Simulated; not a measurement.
# MgPb2WO6: where the electrons are

Aim: see in MgPb2WO6 how the density differs from that of free atoms, which states sit where, how charge passes between sublattices, how the density follows a moved atom and where an added electron goes. The geometry is as listed and is not relaxed.

Program: an electronic-structure code. Level of theory: DFT PBE+U, scalar-relativistic, plane waves, PAW. These are calculated values, not measurements.

### 1 Starting point

It takes space group Fm-3m (No. 225, cubic). Conventional cell: a = 8.085 Å, b = 8.085 Å, c = 8.085 Å, α = 90.00°, β = 90.00°, γ = 90.00°. Mg (site symmetry m-3m) is surrounded by 6 O at 2.09 Å. Around Pb (site symmetry -43m) lie 12 O at 2.86 Å. Around W (site symmetry m-3m) lie 6 O at 1.95 Å. Around O (site symmetry 4mm) lie 1 W at 1.95 Å and 1 Mg at 2.09 Å.

As a file:

```
CELL_PARAMETERS angstrom
0.00000 4.04257 4.04257
4.04257 0.00000 4.04257
4.04257 4.04257 0.00000
ATOMIC_POSITIONS crystal
Mg 0.50000 0.50000 0.50000
Pb 0.75000 0.75000 0.75000
Pb 0.25000 0.25000 0.25000
W 0.00000 0.00000 0.00000
O 0.75831 0.24169 0.75831
O 0.24169 0.24169 0.75831
O 0.75831 0.75831 0.24169
O 0.75831 0.24169 0.24169
O 0.24169 0.75831 0.24169
O 0.24169 0.75831 0.75831
```

The structure comes from the Materials Project (structure only).

### 2 The base run

Contents of input.yaml:

```yaml
crystal:
  lattice:
    - [0.0, 4.042574, 4.042574]
    - [4.042574, 0.0, 4.042574]
    - [4.042574, 4.042574, 0.0]
  atoms:
    - { symbol: Mg, position: [0.5, 0.5, 0.5] }
    - { symbol: Pb, position: [0.75, 0.75, 0.75] }
    - { symbol: Pb, position: [0.25, 0.25, 0.25] }
    - { symbol: W, position: [0.0, 0.0, 0.0] }
    - { symbol: O, position: [0.758311, 0.241689, 0.758311] }
    - { symbol: O, position: [0.241689, 0.241689, 0.758311] }
    - { symbol: O, position: [0.758311, 0.758311, 0.241689] }
    - { symbol: O, position: [0.758311, 0.241689, 0.241689] }
    - { symbol: O, position: [0.241689, 0.758311, 0.241689] }
    - { symbol: O, position: [0.241689, 0.758311, 0.758311] }
basis:
  ecutwfc: 420
  fft_grid_basis: typed
kpoints:
  mp_grid: { grid: [6, 6, 6] }
hamiltonian:
  xc: pbe
  hubbard: { sites: [{ species: W, l: d, u_eff: 6.2 }] }
  pseudopotentials: { kind: paw }
scf:
  occupations: { method: gaussian, width: 0.05 }
output:
  forces: true
  stress: true
  eigenvalues: true
  bader: true
  write_density: true
  volumetric_format: npy
  elf: true
```

Launch:

```sh
> dft run input.yaml --threads 2 --pin off --max-ram 4096MiB --backend cpu --events-out ev --progress --plain --runs-dir out
```

The log of the run (excerpt; [...] marks lines left out):

```text
Warning: RAYON_NUM_THREADS=2 ignored (pool sized by the plan → 2); use --threads N
Mg: projections on atomic orbitals take those of the free atom [He] 2s2 2p6 3s2, of charge +0.00 (hamiltonian.pseudopotentials.projection_atoms); the dataset's partial waves leave at most 2.0e-8 of an orbital's norm unspanned inside its sphere
Pb: projections on atomic orbitals take those of the free atom [Xe 4f14] 5d10 6s2 6p2, of charge +0.00 (hamiltonian.pseudopotentials.projection_atoms); the dataset's partial waves leave at most 2.1e-5 of an orbital's norm unspanned inside its sphere
[...]
  atom   8  O     -0.51991284    -0.00000000    -0.00000000
[...]
--- Stress (GPa, compression-positive) ---
       -2.868286      -0.000000       0.000000
       -0.000000      -2.868286      -0.000000
       -0.000000      -0.000000      -2.868286
  P = ⅓ Tr σ = -2.8683 GPa (-28.683 kbar)
--- Band table (eV; the first three rows and the last of 16) ---
[...]
Occupation matrices written to <dir>
--- Bader charges: 10 sites ---
  site symbol  charge [e]  shift [e]
     0     Mg      1.7498     0.0046
     1     Pb      1.3980     0.0000
     2     Pb      1.3980     0.0000
     3      W      3.1014     0.0038
     4      O     -1.2745     0.0014
     5      O     -1.2745     0.0014
     6      O     -1.2745     0.0014
     7      O     -1.2745     0.0014
     8      O     -1.2745     0.0014
     9      O     -1.2745     0.0014
  estimated error of the sums over rays = 2.4e-4 e
```

Wall time 66 s (2 threads of Arm Neoverse N1, shared host); peak memory 0.56 GiB.

### 3 Density, ELF and deformation density

The maps below are laid out on this run's own conventional cell (a, b, c = 8.085, 8.085, 8.085 Å).

Density in a lattice plane of the grid's cell (edges 8.09 and 8.09 Å, at 0.000 of the third edge), which holds Mg and W and O.

Ten even steps from ' ' (0.04 e/Å³) to '@' (31.45 e/Å³):
```
....      ....        ..--..        ....      ..
                                                
                                                
....                    ..                    ..
::..                  ..::..                  ..
..                    ......                    
                                                
                                                
--..        ....      ......      ....        ..
@@==      ..::..      ......      ..::..      ==
--..        ....      ......      ....        ..
                                                
                                                
..                    ......                    
::..                  ..::..                  ..
....                    ..                    ..
                                                
                                                
....      ....        ..--..        ....      ..
....      ..::..      ==@@==      ..::..      ..
```
Columns run along the first of these edges and rows up along the second, over one cell in 24 and 20 even steps from the bottom left corner. Atoms in the plane (fractional): Mg at (0.00, 0.50), Mg at (0.50, 0.00), W at (0.00, 0.00), W at (0.50, 0.50), O at (0.00, 0.24), O at (0.50, 0.74), O at (0.00, 0.76), O at (0.50, 0.26), O at (0.24, 0.00), O at (0.74, 0.50), O at (0.26, 0.50), O at (0.76, 0.00).

ELF in the same plane.

Values, 12 rows by 12 columns:
```
0.64 0.22 0.60 0.81 0.57 0.03 0.21 0.03 0.57 0.81 0.60 0.22
0.77 0.60 0.07 0.12 0.05 0.57 0.83 0.57 0.05 0.12 0.07 0.60
0.32 0.81 0.12 0.02 0.12 0.81 0.32 0.81 0.12 0.02 0.12 0.81
0.83 0.57 0.05 0.12 0.07 0.60 0.77 0.60 0.07 0.12 0.05 0.57
0.21 0.03 0.57 0.81 0.60 0.22 0.64 0.22 0.60 0.81 0.57 0.03
0.20 0.21 0.83 0.32 0.77 0.64 0.00 0.64 0.77 0.32 0.83 0.21
0.21 0.03 0.57 0.81 0.60 0.22 0.64 0.22 0.60 0.81 0.57 0.03
0.83 0.57 0.05 0.12 0.07 0.60 0.77 0.60 0.07 0.12 0.05 0.57
0.32 0.81 0.12 0.02 0.12 0.81 0.32 0.81 0.12 0.02 0.12 0.81
0.77 0.60 0.07 0.12 0.05 0.57 0.83 0.57 0.05 0.12 0.07 0.60
0.64 0.22 0.60 0.81 0.57 0.03 0.21 0.03 0.57 0.81 0.60 0.22
0.00 0.64 0.77 0.32 0.83 0.21 0.20 0.21 0.83 0.32 0.77 0.64
```
Columns run along the first of these edges and rows up along the second, over one cell in 12 and 12 even steps from the bottom left corner. Atoms in the plane (fractional): Mg at (0.00, 0.50), Mg at (0.50, 0.00), W at (0.00, 0.00), W at (0.50, 0.50), O at (0.00, 0.24), O at (0.50, 0.74), O at (0.00, 0.76), O at (0.50, 0.26), O at (0.24, 0.00), O at (0.74, 0.50), O at (0.26, 0.50), O at (0.76, 0.00).

Both are smooth fields of the valence electrons: close to the nuclei they are not physical.

Maxima of ELF outside the ion cores: 0.85 on the O–Mg line, 0.7 Å from O; 0.82 in the shell around O, 0.6 Å from O.

The reference for the deformation density is the superposition of neutral spherical atoms (taken from a run stopped after its first cycle, not shown).

Deformation density: the crystal less neutral atoms. These are valence pseudo-densities (PAW): inside the atomic spheres they are not the true ones.

Deformation density in a lattice plane of the grid's cell (edges 5.72 and 5.72 Å, at 0.242 of the third edge), which holds Pb and O.

Values in 10⁻³ e/Å³, 12 rows by 12 columns:
```
 -48.03   81.66   93.82   51.38   -2.06  -26.86   -7.49   44.33   86.90   92.77  -26.05 -121.56
 -46.26  158.13  168.81  119.83   70.17   -4.86  -10.17   60.16  126.70  140.94  175.88  -26.05
 -26.51   73.24  155.52   32.02  176.78   39.83  -22.47   30.05  168.33   50.68  140.94   92.77
  -0.19   -2.90   79.03  121.80  168.69   74.54  -22.74  -24.87   65.97  168.33  126.70   86.90
  -1.17  -27.06   -4.06   42.63   61.27   32.29  -23.18  -47.12  -24.87   30.05   60.16   44.33
 -24.17  -41.42  -42.11  -26.08   -8.37   -9.57  -22.28  -23.18  -22.74  -22.47  -10.17   -7.49
 -42.11  -22    2.72  -15.88  -40.36  -29.42   -9.57   32.29   74.54   39.83   -4.86  -26.86
 -40.99   -1.43  -12.41  -25.03    2.14  -40.36   -8.37   61.27  168.69  176.78   70.17   -2.06
 -21.38  -22.41  -13.01 -107.71  -25.03  -15.88  -26.08   42.63  121.80   32.02  119.83   51.38
   0.14  -39.28   -5.42  -13.01  -12.41    2.72  -42.11   -4.06   79.03  155.52  168.81   93.82
  -2.36  -26.69  -39.28  -22.41   -1.43  -22  -41.42  -27.06   -2.90   73.24  158.13   81.66
 -32.15   -2.36    0.14  -21.38  -40.99  -42.11  -24.17   -1.17   -0.19  -26.51  -46.26  -48.03
```
Columns run along the first of these edges and rows up along the second, over one cell in 12 and 12 even steps from the bottom left corner. Atoms in the plane (fractional): Pb at (0.25, 0.25), O at (0.76, 0.76), O at (0.24, 0.76), O at (0.76, 0.24).

*What does the deformation density say about the bonding?*

O–W (1.95 Å): Δρ is +0.08 e/Å³ at the midpoint.
Mg–O (2.09 Å): Δρ is +0.04 e/Å³ at the midpoint.
O–Pb (2.86 Å): Δρ is −0.02 e/Å³ at the midpoint: little charge gathers at the midpoint.
Outside the cores the largest gain is 0.3 e/Å³, at the edge of the O core regions, and the largest loss 0.17 e/Å³, at the edge of the W core regions.
The rearranged charge, half the integral of |Δρ|, is about 0.29 e an atom.
Bader charges: Mg +1.75, Pb +1.40, W +3.10 and O −1.27 e.

*Does the calculation give a gap?*

It is gapped, with a Kohn–Sham gap of 2.7 eV on the k-point mesh.

[end of part 1 of 3]
